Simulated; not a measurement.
# TaSi (quartet): wB97M-V, B2PLYP, RPA-PBE over vertical spin and charge gaps, def2-SVP

Aim: run TaSi (quartet) with these functionals over vertical spin and charge gaps, and hold them against the top wave-function level at the same points.

Computed with an electronic-structure code, Gaussian basis. Level: def2-SVP, all electrons in the functionals, frozen cores in the correlation of double hybrids and RPA.

The runs, in order: wB97M-V, B2PLYP, RPA-PBE, at charge 0, quartet; charge 0, doublet; charge 0, sextet; charge 1, triplet; charge 1, quintet.

25 further runs of the same task are left out: 10 for a known fault of the program, 8 that didn't finish, 7 set aside as unsound or not needed. Runs told in other sessions of the task aren't counted.

## Step 1: The system

The geometry is a PBE0/def2-TZVP stationary point (not a proven minimum). No spin-orbit coupling is included. Elements past krypton take def2 core potentials.

2 atoms, charge 0, spin multiplicity 4.

Atoms are counted from 1 here; the program's logs count them from 0.

Bond lengths: Ta1–Si2 2.341 Å.

No dispersion term is added; wB97M-V holds VV10 nonlocal correlation.

The geometry shown and the zero of energy belong to the point charge 0, quartet. The yardstick, UCCSD(T), and other wave-function levels (R restricted, U unrestricted, valence and pair active spaces) come from earlier runs.

## Step 2: wB97M-V, charge 0, quartet

in.yaml reads:

```yaml
crystal:
  periodic: [false, false, false]
  atoms:
    - {symbol: Ta, position_ang: [0.000000, 0.000000, 0.000000]}
    - {symbol: Si, position_ang: [0.000000, 0.000000, 2.341200]}
basis:
  gaussian: {orbitals: def2-SVP}
magnetization: {spin_polarized: true, initial_magnetization: 3}
hamiltonian: {xc: {name: wB97M-V}}
output: {forces: true, orbitals: {seedname: orbitals}}
```

Run with:

```sh
dft run in.yaml --threads 1 --pin off --events-out ev --progress --plain --max-ram 2393MiB
```

Output, shortened:

```text
Functional definition: wB97M-V
  name "wB97M-V"
  cite "Mardirossian & Head-Gordon, J. Chem. Phys. 144, 214110 (2016) doi:10.1063/1.4952647"
  cite "Becke, J. Chem. Phys. 107, 8554 (1997) doi:10.1063/1.475007"
  cite "Vydrov & Van Voorhis, J. Chem. Phys. 133, 244103 (2010) doi:10.1063/1.3521275"
  # Of w^i u^j: cxij and so on, Table III.
[...]
  gx(w, u) = 1 - cx + cx01*u + cx10*w
  gss(w, u) = css00 + css04*u^4 + css10*w + css20*w^2 + css43*w^4*u^3
  gos(w, u) = cos00 + cos10*w + (cos20 + cos21*u)*w^2 + (cos60 + cos61*u)*w^6
[...]
      + integral(e_c_pw_mod_opposite_spin*gos(b97_w_opposite, b97_u_opposite)) + vv10(b, c)
483 factors; integrals over basis functions are off by at most 9.2e-4 eV
152 factors; integrals over basis functions are off by at most 1.1e-4 eV
[...]
mean field -9417.65528979 eV, -346.0924483838 hartree, gradient 4.9e-6 eV, S^2 3.881012; 6 other end points of the search recorded, 0 dependent functions left out
[...]
reference -9417.65532231 eV, -346.0924495790 hartree; 15, 12 occupied and 35, 38 virtual orbitals, 483 factors
Total energy: -9417.65532231 eV, -346.0924495790 hartree
Atom 0 at     0.000000     0.000000     0.000000 Å, force    -0.000000    -0.000000    -0.033045 eV/Å
Atom 1 at     0.000000     0.000000     2.341200 Å, force     0.000000     0.000000     0.033045 eV/Å
Dipole moment:    -0.000000     0.000000    -0.602796 e Å
```

It took 48 s on 1 thread of Arm Neoverse V1, shared host; peak memory 0.28 GiB.

From the report: ⟨S²⟩ of the determinant 3.881 (pure quartet: 3.75).

## Step 3: wB97M-V, charge 0, doublet

in.yaml reads:

```yaml
crystal:
  periodic: [false, false, false]
  atoms:
    - {symbol: Ta, position_ang: [0.000000, 0.000000, 0.000000]}
    - {symbol: Si, position_ang: [0.000000, 0.000000, 2.341200]}
basis:
  gaussian: {orbitals: def2-SVP}
magnetization: {spin_polarized: true, initial_magnetization: 1}
hamiltonian: {xc: {name: wB97M-V}}
output: {orbitals: {seedname: orbitals}}
```

Same command.

Output, shortened:

```text
Functional definition: wB97M-V
  name "wB97M-V"
  cite "Mardirossian & Head-Gordon, J. Chem. Phys. 144, 214110 (2016) doi:10.1063/1.4952647"
  cite "Becke, J. Chem. Phys. 107, 8554 (1997) doi:10.1063/1.475007"
  cite "Vydrov & Van Voorhis, J. Chem. Phys. 133, 244103 (2010) doi:10.1063/1.3521275"
  # Of w^i u^j: cxij and so on, Table III.
[...]
  gx(w, u) = 1 - cx + cx01*u + cx10*w
  gss(w, u) = css00 + css04*u^4 + css10*w + css20*w^2 + css43*w^4*u^3
  gos(w, u) = cos00 + cos10*w + (cos20 + cos21*u)*w^2 + (cos60 + cos61*u)*w^6
[...]
      + integral(e_c_pw_mod_opposite_spin*gos(b97_w_opposite, b97_u_opposite)) + vv10(b, c)
483 factors; integrals over basis functions are off by at most 9.2e-4 eV
152 factors; integrals over basis functions are off by at most 1.1e-4 eV
[...]
mean field -9417.44267870 eV, -346.0846350703 hartree, gradient 3.5e-6 eV, S^2 0.908479; 4 other end points of the search recorded, 0 dependent functions left out
reference -9417.44271104 eV, -346.0846362587 hartree; 14, 13 occupied and 36, 37 virtual orbitals, 483 factors
Total energy: -9417.44271104 eV, -346.0846362587 hartree
```

Run time: 2.2 min. Hardware: 1 thread of Arm Neoverse V1, shared host; peak memory 0.29 GiB.

From the report: ⟨S²⟩ of the determinant 0.908 (pure doublet: 0.75).

From charge 0, quartet: +20.5 kJ/mol.

## Step 4: wB97M-V, charge 0, sextet

in.yaml: that of step 3 with these lines changed.

```diff
@@ -7,3 +7,3 @@
   gaussian: {orbitals: def2-SVP}
-magnetization: {spin_polarized: true, initial_magnetization: 1}
+magnetization: {spin_polarized: true, initial_magnetization: 5}
 hamiltonian: {xc: {name: wB97M-V}}
```

Same command.

Output, shortened:

```text
Functional definition: wB97M-V
  name "wB97M-V"
  cite "Mardirossian & Head-Gordon, J. Chem. Phys. 144, 214110 (2016) doi:10.1063/1.4952647"
  cite "Becke, J. Chem. Phys. 107, 8554 (1997) doi:10.1063/1.475007"
  cite "Vydrov & Van Voorhis, J. Chem. Phys. 133, 244103 (2010) doi:10.1063/1.3521275"
  # Of w^i u^j: cxij and so on, Table III.
[...]
  gx(w, u) = 1 - cx + cx01*u + cx10*w
  gss(w, u) = css00 + css04*u^4 + css10*w + css20*w^2 + css43*w^4*u^3
  gos(w, u) = cos00 + cos10*w + (cos20 + cos21*u)*w^2 + (cos60 + cos61*u)*w^6
[...]
      + integral(e_c_pw_mod_opposite_spin*gos(b97_w_opposite, b97_u_opposite)) + vv10(b, c)
483 factors; integrals over basis functions are off by at most 9.2e-4 eV
152 factors; integrals over basis functions are off by at most 1.1e-4 eV
[...]
mean field -9417.45057740 eV, -346.0849253422 hartree, gradient 2.7e-5 eV, S^2 8.756718; 2 other end points of the search recorded, 0 dependent functions left out
reference -9417.45060980 eV, -346.0849265330 hartree; 16, 11 occupied and 34, 39 virtual orbitals, 483 factors
Total energy: -9417.45060980 eV, -346.0849265330 hartree
```

Wall time 21 s (1 thread of Arm Neoverse V1, shared host); peak memory 0.27 GiB.

From the report: ⟨S²⟩ of the determinant 8.757 (pure sextet: 8.75).

From charge 0, quartet: +19.8 kJ/mol.

## Step 5: wB97M-V, charge 1, triplet

in.yaml: that of step 4 with these lines changed.

```diff
@@ -7,3 +7,4 @@
   gaussian: {orbitals: def2-SVP}
-magnetization: {spin_polarized: true, initial_magnetization: 5}
+total_charge: 1
+magnetization: {spin_polarized: true, initial_magnetization: 2}
 hamiltonian: {xc: {name: wB97M-V}}
```

The command is unchanged.

Output, shortened:

```text
Functional definition: wB97M-V
  name "wB97M-V"
  cite "Mardirossian & Head-Gordon, J. Chem. Phys. 144, 214110 (2016) doi:10.1063/1.4952647"
  cite "Becke, J. Chem. Phys. 107, 8554 (1997) doi:10.1063/1.475007"
  cite "Vydrov & Van Voorhis, J. Chem. Phys. 133, 244103 (2010) doi:10.1063/1.3521275"
  # Of w^i u^j: cxij and so on, Table III.
[...]
  gx(w, u) = 1 - cx + cx01*u + cx10*w
  gss(w, u) = css00 + css04*u^4 + css10*w + css20*w^2 + css43*w^4*u^3
  gos(w, u) = cos00 + cos10*w + (cos20 + cos21*u)*w^2 + (cos60 + cos61*u)*w^6
[...]
      + integral(e_c_pw_mod_opposite_spin*gos(b97_w_opposite, b97_u_opposite)) + vv10(b, c)
483 factors; integrals over basis functions are off by at most 9.2e-4 eV
152 factors; integrals over basis functions are off by at most 1.1e-4 eV
[...]
mean field -9410.47005560 eV, -345.8283958977 hartree, gradient 7.8e-6 eV, S^2 2.319487; 10 other end points of the search recorded, 0 dependent functions left out
reference -9410.47009320 eV, -345.8283972793 hartree; 14, 12 occupied and 36, 38 virtual orbitals, 483 factors
Total energy: -9410.47009320 eV, -345.8283972793 hartree
```

Wall time 73 s (1 thread of Arm Neoverse V1, shared host); peak memory 0.28 GiB.

From the report: ⟨S²⟩ of the determinant 2.319 (pure triplet: 2.00).

From charge 0, quartet: +693.3 kJ/mol.

## Step 6: wB97M-V, charge 1, quintet

in.yaml: that of step 5 with these lines changed.

```diff
@@ -8,4 +8,4 @@
 total_charge: 1
-magnetization: {spin_polarized: true, initial_magnetization: 2}
+magnetization: {spin_polarized: true, initial_magnetization: 4}
 hamiltonian: {xc: {name: wB97M-V}}
-output: {orbitals: {seedname: orbitals}}
+output: {forces: true, orbitals: {seedname: orbitals}}
```

The command is unchanged.

Output, shortened:

```text
Functional definition: wB97M-V
  name "wB97M-V"
  cite "Mardirossian & Head-Gordon, J. Chem. Phys. 144, 214110 (2016) doi:10.1063/1.4952647"
  cite "Becke, J. Chem. Phys. 107, 8554 (1997) doi:10.1063/1.475007"
  cite "Vydrov & Van Voorhis, J. Chem. Phys. 133, 244103 (2010) doi:10.1063/1.3521275"
  # Of w^i u^j: cxij and so on, Table III.
[...]
  gx(w, u) = 1 - cx + cx01*u + cx10*w
  gss(w, u) = css00 + css04*u^4 + css10*w + css20*w^2 + css43*w^4*u^3
  gos(w, u) = cos00 + cos10*w + (cos20 + cos21*u)*w^2 + (cos60 + cos61*u)*w^6
[...]
      + integral(e_c_pw_mod_opposite_spin*gos(b97_w_opposite, b97_u_opposite)) + vv10(b, c)
483 factors; integrals over basis functions are off by at most 9.2e-4 eV
152 factors; integrals over basis functions are off by at most 1.1e-4 eV
[...]
mean field -9410.83112071 eV, -345.8416647957 hartree, gradient 8.6e-6 eV, S^2 6.003606; 3 other end points of the search recorded, 0 dependent functions left out
[...]
reference -9410.83115799 eV, -345.8416661656 hartree; 15, 11 occupied and 35, 39 virtual orbitals, 483 factors
Total energy: -9410.83115799 eV, -345.8416661656 hartree
Atom 0 at     0.000000     0.000000     0.000000 Å, force    -0.000000    -0.000000    -1.984019 eV/Å
Atom 1 at     0.000000     0.000000     2.341200 Å, force     0.000000     0.000000     1.984019 eV/Å
Dipole moment:    -0.000000     0.000000    -0.012679 e Å
```

Run time: 19 s. Hardware: 1 thread of Arm Neoverse V1, shared host; peak memory 0.27 GiB.

From the report: ⟨S²⟩ of the determinant 6.004 (pure quintet: 6.00).

From charge 0, quartet: +658.4 kJ/mol.

## Step 7: B2PLYP, charge 0, quartet

in.yaml reads:

```yaml
crystal:
  periodic: [false, false, false]
  atoms:
    - {symbol: Ta, position_ang: [0.000000, 0.000000, 0.000000]}
    - {symbol: Si, position_ang: [0.000000, 0.000000, 2.341200]}
basis:
  gaussian: {orbitals: def2-SVP}
magnetization: {spin_polarized: true, initial_magnetization: 3}
hamiltonian: {xc: {name: B2PLYP}}
correlation: {electrons: outside_noble_gas}
```

Launched as before.

Output, shortened:

```text
Functional definition: B2PLYP
  name "B2PLYP"
  cite "Grimme, J. Chem. Phys. 124, 034108 (2006) doi:10.1063/1.2148954"
  cite "Becke, Phys. Rev. A 38, 3098 (1988) doi:10.1103/PhysRevA.38.3098"
  cite "Lee, Yang & Parr, Phys. Rev. B 37, 785 (1988) doi:10.1103/PhysRevB.37.785"
[...]
483 factors; integrals over basis functions are off by at most 9.2e-4 eV
[...]
mean field -9410.44550154 eV, -345.8274935527 hartree, gradient 2.1e-6 eV, S^2 4.055514; 9 other end points of the search recorded, 0 dependent functions left out
9 core orbitals not correlated: weight in the atoms' cores, before any rotation towards them, 0.999 or more for the frozen orbitals, at most 0.001 for the correlated occupied ones
reference -9410.44561249 eV, -345.8274976297 hartree; 6, 3 occupied and 35, 38 virtual orbitals, 483 factors
second order -6.32072094 eV of doubles, -0.00000000 eV of singles
Total energy: -9412.15220714 eV, -345.8902138265 hartree
```

Run time: 18 s. Hardware: 1 thread of Arm Neoverse V1, shared host.

From the report: ⟨S²⟩ of the determinant 4.056 (pure quartet: 3.75).

## Step 8: B2PLYP, charge 0, doublet

in.yaml: that of step 7 with these lines changed.

```diff
@@ -7,3 +7,3 @@
   gaussian: {orbitals: def2-SVP}
-magnetization: {spin_polarized: true, initial_magnetization: 3}
+magnetization: {spin_polarized: true, initial_magnetization: 1}
 hamiltonian: {xc: {name: B2PLYP}}
```

The command is unchanged.

Output, shortened:

```text
Functional definition: B2PLYP
  name "B2PLYP"
  cite "Grimme, J. Chem. Phys. 124, 034108 (2006) doi:10.1063/1.2148954"
  cite "Becke, Phys. Rev. A 38, 3098 (1988) doi:10.1103/PhysRevA.38.3098"
  cite "Lee, Yang & Parr, Phys. Rev. B 37, 785 (1988) doi:10.1103/PhysRevB.37.785"
[...]
483 factors; integrals over basis functions are off by at most 9.2e-4 eV
[...]
mean field -9410.24144916 eV, -345.8199947660 hartree, gradient 4.1e-6 eV, S^2 2.160385; 27 other end points of the search recorded, 0 dependent functions left out
9 core orbitals not correlated: weight in the atoms' cores, before any rotation towards them, 0.999 or more for the frozen orbitals, at most 0.001 for the correlated occupied ones
reference -9410.24156003 eV, -345.8199988401 hartree; 5, 4 occupied and 36, 37 virtual orbitals, 483 factors
second order -6.02850046 eV of doubles, -0.00000000 eV of singles
Total energy: -9411.86925515 eV, -345.8798155326 hartree
```

It took 2.2 min on 1 thread of Arm Neoverse V1, shared host.

From the report: ⟨S²⟩ of the determinant 2.160 (pure doublet: 0.75). The determinant of B2PLYP (⟨S²⟩ 2.16) is far from a pure spin state, so its energy mixes those of several spin states; that is harmless only where they are near-degenerate.

From charge 0, quartet: +27.3 kJ/mol.

(Continued in part 2 of 2.)
